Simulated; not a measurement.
# La3YO6: a trial structure relaxed, part 3 of 4

The task: take a trial cell of La3YO6 to zero force and stress.

DFT PBE, scalar-relativistic, plane waves, PAW. Earlier steps stand in the parts before.

## Step 4: Final relaxation

The end of the coarse run is made exact in the group found at a tolerance of 0.06 Å and reduced to its primitive cell.

File input.yaml:

```yaml
crystal:
  lattice:
    - [3.8820614384, 0.0, 0.0]
    - [-1.9410307192, 3.3619638247, 0.0]
    - [0.0, 0.0, 12.2402546022]
  atoms:
    - { symbol: La, position: [0.6666666667, 0.3333333333, 0.8724589064] }
    - { symbol: La, position: [0.3333333333, 0.6666666667, 0.1278177075] }
    - { symbol: La, position: [0.3333333333, 0.6666666667, 0.6117599591] }
    - { symbol: "Y", position: [0.6666666667, 0.3333333333, 0.3712180411] }
    - { symbol: O, position: [0.6666666667, 0.3333333333, 0.1887919804] }
    - { symbol: O, position: [0.6666666667, 0.3333333333, 0.6727166638] }
    - { symbol: O, position: [0.3333333333, 0.6666666667, 0.3326837777] }
    - { symbol: O, position: [0.3333333333, 0.6666666667, 0.8212260737] }
    - { symbol: O, position: [0.0, 0.0, 0.007608698] }
    - { symbol: O, position: [0.0, 0.0, 0.4937181923] }
basis:
  ecutwfc: 420
kpoints:
  mp_grid: { grid: [6, 6, 2] }
hamiltonian:
  xc: pbe
scf:
  occupations: { method: gaussian, width: 0.02 }
output:
  forces: true
  stress: true
  eigenvalues: true
  write_density: true
  write_potential: true
  elf: true
  volumetric_format: npy
relax:
  adjacent_minimum: "off"
  f_tol: 0.01
  max_steps: 80
  cell: { stress_tol: 0.05 }
```

Command:

```
dft run input.yaml --threads 1 --pin off --max-ram 2560MiB --backend cpu --events-out ev --progress --plain --runs-dir out
```

Output:

```text
Warning: RAYON_NUM_THREADS=1 ignored (pool sized by the plan → 1); use --threads N
Engine: dft, x86_64-unknown-linux-gnu
Pseudopotentials: kind: paw
Pseudopotential: La, paw, valence charge 11, recommended cutoff 420 eV (normal), La.paw
Pseudopotential: Y, paw, valence charge 11, recommended cutoff 420 eV (normal), Y.paw
Pseudopotential: O, paw, valence charge 6, recommended cutoff 420 eV (normal), O.paw
Functional definition: PBE
  parameter kappa = 0.804
  parameter beta = 0.06672455060314922
  exchange = pbe_x(kappa = kappa, mu = beta*pi^2/3)
  correlation = pbe_c(beta = beta)
Crystal: 10 atoms, lattice volume = 159.752 Å³
Basis set: ecut = 420 eV, 3149 PW (Γ), exchange–correlation on 54×54×180 points (8 copies of the dense FFT grid, shifted against one another)
Bands: 50, of which v1, the nominal top of the filled ones, is band 40 counted from 1 (39 counted from 0)
Symmetry: 6 space group operations
Space group: P3m1 (ITA 156), of the structure as read, at distance tolerance 5.4e-5 Å
k-points: 14 of 72 (time reversal used)
Non-local potential: La, projectors of the file, l = 0: 3, l = 1: 2, l = 2: 2, l = 3: 3
Non-local potential: Y, projectors of the file, l = 0: 3, l = 1: 2, l = 2: 2, l = 3: 1
Non-local potential: O, projectors of the file, l = 0: 2, l = 1: 2, l = 2: 1
PAW form: soft (Blöchl's): semilocal exchange-correlation on the pseudo side does not see the compensation charge
PAW one-centre angular grid: La, 590 points (default); XC on 64 Gauss nodes
PAW one-centre angular grid: Y, 590 points (default); XC on 64 Gauss nodes
PAW one-centre angular grid: O, 110 points (default); XC on 64 Gauss nodes
Initial density: superposition of atomic densities (neutral atoms: chi_scale 0, normalization atom), corrected by the library's trained network
Initial wavefunctions: pseudopotential atomic-orbital guess
Functional: x = pbe(κ = 0.804, μ = 0.2195149727645171), c = pbe(β = 0.06672455060314922)
SCF iter   1: F=—  HF=-26022.777798 eV  |F-HF|=—  |Δ(HF+E_count)|=         —  Δρ=2.09e-3  dr2=1.41e-2  ethr=1.77e-3  ⟨swp⟩=7.4  Hψ=2864  notcnv=0  defer=1
preconditioner: auto → Resta (q_TF=auto, 2.431 Å⁻¹)  ε∞=4.6  [insulator: Δε(μ)=3.914 eV  Ē_g=13.206 eV  σ=0.020 eV  W_gap=1.00  n_scr=50 (ndim 8)  ℏωp=24.9 eV  f_vac=0.022  D(μ)=0.00/eV (n_scr^D=0)  ε∞_Penn≈4.6]
SCF iter   2: F=—  HF=-26022.779638 eV  |F-HF|=—  |Δ(HF+E_count)|=   1.84e-3  Δρ=1.25e-3  dr2=3.39e-3  ethr=1.77e-5  ⟨swp⟩=3.4  Hψ=1569  notcnv=0  defer=74
SCF iter   3: F=—  HF=-26022.780300 eV  |F-HF|=—  |Δ(HF+E_count)|=   6.62e-4  Δρ=8.69e-4  dr2=1.39e-3  ethr=4.24e-6  ⟨swp⟩=3.2  Hψ=1187  notcnv=0  defer=74
SCF iter   4: F=—  HF=-26022.780193 eV  |F-HF|=—  |Δ(HF+E_count)|=   1.07e-4  Δρ=1.90e-4  dr2=5.37e-5  ethr=1.74e-6  ⟨swp⟩=2.3  Hψ=1016  notcnv=0  defer=74
SCF iter   5: F=—  HF=-26022.780220 eV  |F-HF|=—  |Δ(HF+E_count)|=   2.71e-5  Δρ=1.61e-4  dr2=3.59e-5  ethr=6.71e-8  ⟨swp⟩=2.0  Hψ=1235  notcnv=0  defer=74
SCF iter   6: F=—  HF=-26022.780214 eV  |F-HF|=—  |Δ(HF+E_count)|=   5.87e-6  Δρ=3.35e-5  dr2=1.76e-6  ethr=4.49e-8  ⟨swp⟩=2.1  Hψ=1041  notcnv=0  defer=74
SCF iter   7: F=—  HF=-26022.780215 eV  |F-HF|=—  |Δ(HF+E_count)|=   9.13e-7  Δρ=1.21e-5  dr2=2.34e-7  ethr=2.20e-9  ⟨swp⟩=2.1  Hψ=1038  notcnv=0  defer=74
SCF iter   8: F=—  HF=-26022.780216 eV  |F-HF|=—  |Δ(HF+E_count)|=   2.00e-7  Δρ=1.13e-5  dr2=1.81e-7  ethr=1.25e-10  ⟨swp⟩=20.8  Hψ=6074  notcnv=0
SCF iter   9: F=-26022.780216 eV  HF=-26022.780215 eV  |F-HF|=1.29e-8  |Δ(HF+E_count)|=   1.56e-8  Δρ=2.76e-6  dr2=1.18e-8  ethr=1.25e-10  ⟨swp⟩=6.7  Hψ=4588  notcnv=0
SCF 1 converged in 9 iterations: F = -26022.780216 eV  dr2 = 1.18e-8
relax step   1: F+E_penalty+E_count = -26022.78021551 eV  Δ(F+E_penalty+E_count) = +0.000e0 eV  max|allowed force component| = 1.201e-2 eV/Å  Δτ_max = 0.0000 Å  P = -0.262 GPa  Ω = 159.752 Å³  (9 SCF iters, dr2 threshold 1.00e-7 eV, accepted)
Crystal: 10 atoms, lattice volume = 158.657 Å³
Basis set: ecut = 420 eV, 3125 PW (Γ), exchange–correlation on 54×54×180 points (8 copies of the dense FFT grid, shifted against one another)
Initial density: handed on by an earlier stage of this run
Initial wavefunctions: those handed on with the density
iter 1 solved again at ethr=3.48e-6 eV; its pass at ethr=3.10e-3 eV (dr2=2.78e-3 eV) is discarded
SCF iter   1: F=—  HF=-26022.782196 eV  |F-HF|=—  |Δ(HF+E_count)|=         —  Δρ=9.57e-4  dr2=2.88e-3  ethr=3.48e-6  ⟨swp⟩=2.9  Hψ=4172  notcnv=0
preconditioner: auto → Resta (q_TF=auto, 2.434 Å⁻¹)  ε∞=4.6  [insulator: Δε(μ)=3.883 eV  Ē_g=13.192 eV  σ=0.020 eV  W_gap=1.00  n_scr=50 (ndim 8)  ℏωp=25.0 eV  f_vac=0.020  D(μ)=0.00/eV (n_scr^D=0)  ε∞_Penn≈4.6]
SCF iter   2: F=—  HF=-26022.781679 eV  |F-HF|=—  |Δ(HF+E_count)|=   5.17e-4  Δρ=4.88e-4  dr2=5.22e-4  ethr=3.48e-6  ⟨swp⟩=2.9  Hψ=1160  notcnv=0  defer=1
SCF iter   3: F=—  HF=-26022.781587 eV  |F-HF|=—  |Δ(HF+E_count)|=   9.25e-5  Δρ=3.12e-4  dr2=2.04e-4  ethr=6.53e-7  ⟨swp⟩=2.0  Hψ=1116  notcnv=0
SCF iter   4: F=—  HF=-26022.781555 eV  |F-HF|=—  |Δ(HF+E_count)|=   3.16e-5  Δρ=6.96e-5  dr2=7.85e-6  ethr=2.55e-7  ⟨swp⟩=2.0  Hψ=986  notcnv=0
SCF iter   5: F=—  HF=-26022.781562 eV  |F-HF|=—  |Δ(HF+E_count)|=   6.56e-6  Δρ=5.24e-5  dr2=4.26e-6  ethr=9.81e-9  ⟨swp⟩=2.0  Hψ=1201  notcnv=0
SCF iter   6: F=—  HF=-26022.781561 eV  |F-HF|=—  |Δ(HF+E_count)|=   5.78e-7  Δρ=1.26e-5  dr2=2.56e-7  ethr=5.33e-9  ⟨swp⟩=2.0  Hψ=998  notcnv=0
SCF iter   7: F=-26022.781561 eV  HF=-26022.781561 eV  |F-HF|=9.89e-9  |Δ(HF+E_count)|=   2.96e-7  Δρ=4.39e-6  dr2=3.11e-8  ethr=2.44e-10  ⟨swp⟩=16.8  Hψ=5782  notcnv=0
SCF 2 converged in 7 iterations: F = -26022.781561 eV  dr2 = 3.11e-8
relax step   2: F+E_penalty+E_count = -26022.78156123 eV  Δ(F+E_penalty+E_count) = -1.346e-3 eV  max|allowed force component| = 9.889e-2 eV/Å  Δτ_max = 0.0082 Å  P = +0.434 GPa  Ω = 158.657 Å³  energy of the carried Pulay correction = +3.023e-3 eV  (7 SCF iters, dr2 threshold 1.95e-7 eV, rejected (line search))
Crystal: 10 atoms, lattice volume = 159.414 Å³
iter 1 solved again at ethr=2.17e-6 eV; its pass at ethr=3.10e-3 eV (dr2=1.73e-3 eV) is discarded
SCF iter   1: F=—  HF=-26022.781860 eV  |F-HF|=—  |Δ(HF+E_count)|=         —  Δρ=7.46e-4  dr2=1.78e-3  ethr=2.17e-6  ⟨swp⟩=2.6  Hψ=3959  notcnv=0
preconditioner: auto → Resta (q_TF=auto, 2.432 Å⁻¹)  ε∞=4.6  [insulator: Δε(μ)=3.909 eV  Ē_g=13.193 eV  σ=0.020 eV  W_gap=1.00  n_scr=50 (ndim 8)  ℏωp=25.0 eV  f_vac=0.021  D(μ)=0.00/eV (n_scr^D=0)  ε∞_Penn≈4.6]
SCF iter   2: F=—  HF=-26022.781544 eV  |F-HF|=—  |Δ(HF+E_count)|=   3.17e-4  Δρ=3.83e-4  dr2=3.12e-4  ethr=2.17e-6  ⟨swp⟩=2.1  Hψ=1010  notcnv=0
SCF iter   3: F=—  HF=-26022.781485 eV  |F-HF|=—  |Δ(HF+E_count)|=   5.86e-5  Δρ=2.34e-4  dr2=1.22e-4  ethr=3.90e-7  ⟨swp⟩=2.1  Hψ=1116  notcnv=0
SCF iter   4: F=—  HF=-26022.781465 eV  |F-HF|=—  |Δ(HF+E_count)|=   1.98e-5  Δρ=5.18e-5  dr2=4.19e-6  ethr=1.53e-7  ⟨swp⟩=2.1  Hψ=1016  notcnv=0
SCF iter   5: F=—  HF=-26022.781473 eV  |F-HF|=—  |Δ(HF+E_count)|=   7.78e-6  Δρ=3.92e-5  dr2=2.41e-6  ethr=5.24e-9  ⟨swp⟩=2.0  Hψ=1247  notcnv=0
SCF iter   6: F=—  HF=-26022.781473 eV  |F-HF|=—  |Δ(HF+E_count)|=   3.45e-7  Δρ=9.03e-6  dr2=1.31e-7  ethr=3.01e-9  ⟨swp⟩=2.0  Hψ=998  notcnv=0
SCF iter   7: F=—  HF=-26022.781473 eV  |F-HF|=—  |Δ(HF+E_count)|=   1.40e-7  Δρ=3.55e-6  dr2=2.07e-8  ethr=1.64e-10  ⟨swp⟩=2.0  Hψ=1174  notcnv=0
SCF iter   8: F=—  HF=-26022.781473 eV  |F-HF|=—  |Δ(HF+E_count)|=   1.21e-8  Δρ=2.80e-6  dr2=1.13e-8  ethr=2.59e-11  ⟨swp⟩=2.0  Hψ=1202  notcnv=0
SCF iter   9: F=—  HF=-26022.781473 eV  |F-HF|=—  |Δ(HF+E_count)|=  3.86e-10  Δρ=6.32e-7  dr2=4.71e-10  ethr=1.41e-11  ⟨swp⟩=2.0  Hψ=1112  notcnv=0
SCF iter  10: F=—  HF=-26022.781473 eV  |F-HF|=—  |Δ(HF+E_count)|=   1.25e-9  Δρ=4.04e-7  dr2=2.20e-10  ethr=1.00e-12  ⟨swp⟩=14.2  Hψ=4577  notcnv=0
SCF iter  11: F=-26022.781473 eV  HF=-26022.781473 eV  |F-HF|=1.82e-11  |Δ(HF+E_count)|=  5.82e-11  Δρ=1.86e-7  dr2=5.20e-11  ethr=1.00e-12  ⟨swp⟩=4.9  Hψ=3472  notcnv=0
SCF 3 converged in 11 iterations: F = -26022.781473 eV  dr2 = 5.20e-11
relax step   3: F+E_penalty+E_count = -26022.78147274 eV  Δ(F+E_penalty+E_count) = -1.257e-3 eV  max|allowed force component| = 8.745e-3 eV/Å  Δτ_max = 0.0023 Å  P = -0.031 GPa  Ω = 159.414 Å³  energy of the carried Pulay correction = +9.303e-4 eV  (11 SCF iters, accepted)
Initial wavefunctions: pseudopotential atomic-orbital guess (no wavefunctions were taken with the density)
iter 1 solved again at ethr=1.79e-7 eV; its pass at ethr=3.10e-3 eV (dr2=1.43e-4 eV) is discarded
SCF iter   1: F=—  HF=-26022.780531 eV  |F-HF|=—  |Δ(HF+E_count)|=         —  Δρ=1.61e-5  dr2=6.75e-8  ethr=1.79e-7  ⟨swp⟩=4.4  Hψ=5032  notcnv=0
eigensolver tolerance schedule: the retry pair's looser diagonalisation over-reported the residual by 2114.17 of it (diagonalisation noise at 0.14 of the residual, at the tolerance the schedule requests for it); recorded, not acted on — ethr = c·dr2/N_el stays at c = 1.0e-1
preconditioner: auto → Resta (q_TF=auto, 2.432 Å⁻¹)  ε∞=4.6  [insulator: Δε(μ)=3.899 eV  Ē_g=13.188 eV  σ=0.020 eV  W_gap=1.00  n_scr=50 (ndim 8)  ℏωp=25.0 eV  f_vac=0.021  D(μ)=0.00/eV (n_scr^D=0)  ε∞_Penn≈4.6]
SCF iter   2: F=—  HF=-26022.780541 eV  |F-HF|=—  |Δ(HF+E_count)|=   9.97e-6  Δρ=7.87e-6  dr2=2.31e-8  ethr=8.44e-11  ⟨swp⟩=3.0  Hψ=1737  notcnv=0
SCF iter   3: F=—  HF=-26022.780541 eV  |F-HF|=—  |Δ(HF+E_count)|=   2.80e-8  Δρ=3.78e-6  dr2=3.49e-9  ethr=2.89e-11  ⟨swp⟩=2.0  Hψ=952  notcnv=0
SCF iter   4: F=—  HF=-26022.780541 eV  |F-HF|=—  |Δ(HF+E_count)|=   8.96e-9  Δρ=7.18e-7  dr2=5.74e-10  ethr=4.37e-12  ⟨swp⟩=2.0  Hψ=1196  notcnv=0
SCF iter   5: F=-26022.780541 eV  HF=-26022.780541 eV  |F-HF|=3.27e-11  |Δ(HF+E_count)|=  1.82e-11  Δρ=1.90e-7  dr2=3.79e-11  ethr=1.00e-12  ⟨swp⟩=8.8  Hψ=4436  notcnv=0
SCF 4 converged in 5 iterations: F = -26022.780541 eV  dr2 = 3.79e-11
relax step   4: F+E_penalty+E_count = -26022.78054086 eV  Δ(F+E_penalty+E_count) = +9.319e-4 eV  max|allowed force component| = 8.736e-3 eV/Å  Δτ_max = 0.0000 Å  P = -0.042 GPa  Ω = 159.414 Å³  stress off target by 4.89e-2 GPa  SCF on the basis re-selected at this cell (its energy is not comparable with the rows above)  (5 SCF iters)
basis re-selected at this cell: Δ(F+E_penalty+E_count) = +9.319e-4 eV, ΔP = -0.011 GPa vs the last step (what re-selecting the basis moved, of the pressure what is left beyond the Pulay correction that the steps carried, after the strain that the cell walked since its last selection, with what the two solves' SCF thresholds leave and, on support functions, any second-order correction that the steps lacked; it is no measure of the basis error at this ecutwfc). This SCF's stress stands 4.89e-2 GPa from its target on what of the cell is left free (relax.cell.stress_tol is 5.00e-2 GPa) and its largest allowed force component is 8.74e-3 eV/Å (relax.f_tol is 1.00e-2 eV/Å): within both
SCF converged after 5 iterations
Free energy (F): -26022.780541 eV
Harris-Foulkes:  -26022.780541 eV  (|F-HF|=3.27e-11)
Internal energy: -26022.780541 eV  (E = F + TS)
E sigma→0 (E₀):  -26022.780541 eV
Fermi energy:    11.377746 eV
--- Per-component energies (eV) ---
  E_band       = -98.039970
  E_kinetic    = 1936.820611
  E_local      = -3354.861149  (includes V_loc(G=0)·N_el)
  E_nonlocal   = 626.070982
  E_hartree    = 1184.565368
  E_xc         = -1041.157028
  E_vxc        = -1215.803731  (∫ρ·V_xc dr)
  E_paw        = -20023.925468  (= ΣΔE_a)
  E_vpaw       = -459.411861  (= ΣTr[D̂ρ^β])
  E_aug_tail   = 0.014590  (compensation charges beyond the density's cutoff)
  E_ewald      = -5350.308447
  E_smearing   = -0.000000  (= −TS)
  E_closure    = 0.000000  (closes the sum)
  Σ components = -26022.780541   (vs F -26022.780541, Δ=0.00e0)
--- Forces (eV/Å), atoms counted from 1 ---
  atom   1  La    -0.00000000    -0.00000000    -0.00870126
  atom   2  La     0.00000000     0.00000000     0.00334336
  atom   3  La     0.00000000     0.00000000     0.00873647
  atom   4  Y      0.00000000     0.00000000    -0.00472653
  atom   5  O      0.00000000     0.00000000    -0.00449686
  atom   6  O      0.00000000     0.00000000     0.00025185
  atom   7  O      0.00000000    -0.00000000     0.00487880
  atom   8  O     -0.00000000    -0.00000000     0.00086940
  atom   9  O     -0.00000000    -0.00000000    -0.00040750
  atom  10  O      0.00000000     0.00000000     0.00025238
  max |Σ_I F_I| component: 1.08e-7 eV/Å
--- Stress (GPa, compression-positive) ---
       -0.048892       0.000000      -0.000000
        0.000000      -0.048892       0.000000
       -0.000000       0.000000      -0.028197
  P = ⅓ Tr σ = -0.0420 GPa (-0.420 kbar)
--- Band table (eV; the first three rows and the last of 14) ---
  k-point 0: bands = ["-30.6795", "-20.3826", "-20.2697", "-20.0900", "-11.0675", "-10.5636", "-10.5636", "-7.3256", "-7.0276", "-6.3245", "-6.1856", "-5.9724", "-5.6265", "-3.7997", "-3.7997", "-3.7223", "-3.7223", "-3.5057", "-3.5057", "-3.3261", "-3.0220", "-2.6568", "6.6704", "6.6704", "6.6725", "7.0920", "7.0920", "7.1690", "7.1690", "7.1847", "7.5956", "7.5956", "7.7706", "8.3705", "8.6855", "8.9680", "8.9680", "9.2049", "9.2049", "9.4238", "13.7573", "14.1269", "14.1269", "14.2167", "14.3461", "14.4053", "14.4053", "14.4730", "14.7833", "14.7833"]
  k-point 1: bands = ["-30.6795", "-20.3828", "-20.2694", "-20.0901", "-11.0674", "-10.5636", "-10.5636", "-7.3686", "-6.9466", "-6.3141", "-6.1830", "-6.0934", "-5.5536", "-3.7998", "-3.7998", "-3.7222", "-3.7222", "-3.5057", "-3.5057", "-3.3303", "-3.0211", "-2.6564", "6.7153", "6.7153", "6.7534", "6.9218", "6.9218", "6.9971", "7.3356", "7.3356", "7.5575", "7.5575", "8.0223", "8.1405", "8.9492", "8.9683", "8.9683", "9.1986", "9.1986", "9.2278", "13.8216", "14.0344", "14.1432", "14.1432", "14.4026", "14.4026", "14.5875", "14.6396", "14.7793", "14.7793"]
  k-point 2: bands = ["-30.6738", "-20.3413", "-20.2318", "-20.0569", "-11.0550", "-10.7337", "-10.5822", "-7.4204", "-7.0638", "-6.6868", "-6.4250", "-6.0555", "-5.7306", "-3.8954", "-3.7985", "-3.7902", "-3.5765", "-3.4602", "-3.3431", "-3.2007", "-3.0444", "-2.5009", "6.6900", "6.8910", "6.9010", "7.0734", "7.2025", "7.2858", "7.3865", "7.4296", "7.4499", "7.8752", "7.9136", "8.3298", "8.6487", "8.9057", "8.9389", "9.1018", "9.2677", "9.3898", "13.7669", "13.9635", "14.2275", "14.2445", "14.4022", "14.4856", "14.5832", "14.6851", "14.7399", "14.7540"]
  k-point 13: bands = ["-30.6535", "-20.1918", "-20.0923", "-19.9393", "-11.1425", "-10.9905", "-10.7821", "-7.9601", "-7.7484", "-7.6648", "-6.4113", "-6.0101", "-5.8672", "-4.4197", "-4.0091", "-3.8720", "-3.7553", "-3.6623", "-3.5289", "-2.5755", "-2.1259", "-2.0712", "7.0298", "7.1914", "7.3467", "7.3758", "7.5138", "7.8274", "7.9683", "8.0475", "8.0745", "8.3666", "8.4426", "8.6619", "8.7922", "8.8426", "8.8507", "9.1072", "9.2489", "9.3886", "13.5027", "13.5615", "14.1726", "14.1740", "14.3127", "14.5420", "14.5870", "14.6361", "14.6449", "14.6811"]
--- Relaxed structure (3 steps of the walk, 2 accepted, 1 SCFs on fresh bases) ---
  F+E_penalty+E_count = -26022.78054086 eV   max|allowed force component| = 8.736e-3 eV/Å   (the final SCF, on the basis selected at the relaxed cell)
  cell:  # Å, volume = 159.4142 Å³
    - [3.880015122350104, 4.409312751995415e-33, -7.900961978152076e-19]
    - [-1.940007561175052, 3.3601916630229773, 1.975240494538003e-19]
    - [-2.491196694064527e-18, -7.191465409612326e-19, 12.227274208689675]
  atoms:
    - { symbol: La, position: [0.6666666666666666, 0.3333333333333333, 0.8725629297778499] }
    - { symbol: La, position: [0.3333333333333333, 0.6666666666666666, 0.12773376494951869] }
    - { symbol: La, position: [0.3333333333333333, 0.6666666666666666, 0.6115755110033717] }
    - { symbol: Y, position: [0.6666666666666666, 0.3333333333333333, 0.37139032225064783] }
    - { symbol: O, position: [0.6666666666666666, 0.3333333333333333, 0.18878298633237353] }
    - { symbol: O, position: [0.6666666666666666, 0.3333333333333333, 0.6726961281235471] }
    - { symbol: O, position: [0.3333333333333333, 0.6666666666666666, 0.33285229731586746] }
    - { symbol: O, position: [0.3333333333333333, 0.6666666666666666, 0.8211547352857607] }
    - { symbol: O, position: [4.5062420487162566e-21, 1.2874977282047457e-21, 0.007618253646627554] }
    - { symbol: O, position: [-4.014126718224998e-20, -1.1468933480642592e-20, 0.49363307131443623] }
```

Wall time 66 s (1 thread of Intel Xeon Platinum 8488C (Sapphire Rapids), shared host); peak memory 0.5 GiB.

Relaxation path:

```csv
step,E - E(step 1) (eV/cell),largest force component (eV/Å),pressure (GPa),volume (Å³)
1,0.0000,0.0120,-0.26,159.75
2,-0.0013,0.0989,0.43,158.66
3,-0.0013,0.0087,-0.03,159.41
4,-0.0003,0.0087,-0.04,159.41
```

Step 1 is the start. Step 4 repeats the geometry before it on a plane-wave basis chosen anew for that cell, so its energy need not be comparable with the rows above. Step 2 was tried and not accepted.

|  | before | after | change |
| --- | --- | --- | --- |
| a (Å) | 3.882 | 3.880 | -0.1 % |
| b (Å) | 3.882 | 3.880 | -0.1 % |
| c (Å) | 12.240 | 12.227 | -0.1 % |
| volume (Å³/atom) | 15.98 | 15.94 | -0.2 % |
| shortest distance (Å) | 2.233 | 2.233 | 0.0 % |
| space group (0.01 Å) | P3m1 | P3m1 | same |

The run keeps the 6 symmetry operations of the start, so it could not have lowered the symmetry.

Density in a lattice plane of the grid's cell (edges 3.88 and 12.23 Å, at 0.333 of the third edge), which holds La and Y and O.

Ten even steps from '0' (0.04 e/Å³) to '9' (6.20 e/Å³):
```
00000110
00002221
00002221
00000110
00000000
00001750
00001861
00000000
00000000
00000000
00000000
00002551
00003551
00000110
00000110
00002971
00001430
00000000
00000000
00000000
```
Columns run along the first of these edges and rows up along the second, over one cell in 8 and 20 even steps from the bottom left corner. Atoms in the plane (fractional): La at (0.67, 0.87), Y at (0.67, 0.37), O at (0.67, 0.19), O at (0.67, 0.67).

ELF in the same plane.

Ten even steps from '0' (0.03) to '9' (0.85):
```
01107994
10059369
13249259
05316884
01002441
00039898
15429787
26513871
01100100
23310000
12202761
00019897
04319898
05402651
00015874
01039588
16518995
15411550
01100000
24410000
```
Columns run along the first of these edges and rows up along the second, over one cell in 8 and 20 even steps from the bottom left corner. Atoms in the plane (fractional): La at (0.67, 0.87), Y at (0.67, 0.37), O at (0.67, 0.19), O at (0.67, 0.67).

Both are smooth fields of the valence electrons: close to the nuclei they are not physical.

The highest ELF values outside the cores: 0.83 in the shell around O, 0.6 Å from O.

(Part 3 of 4 ends here.)
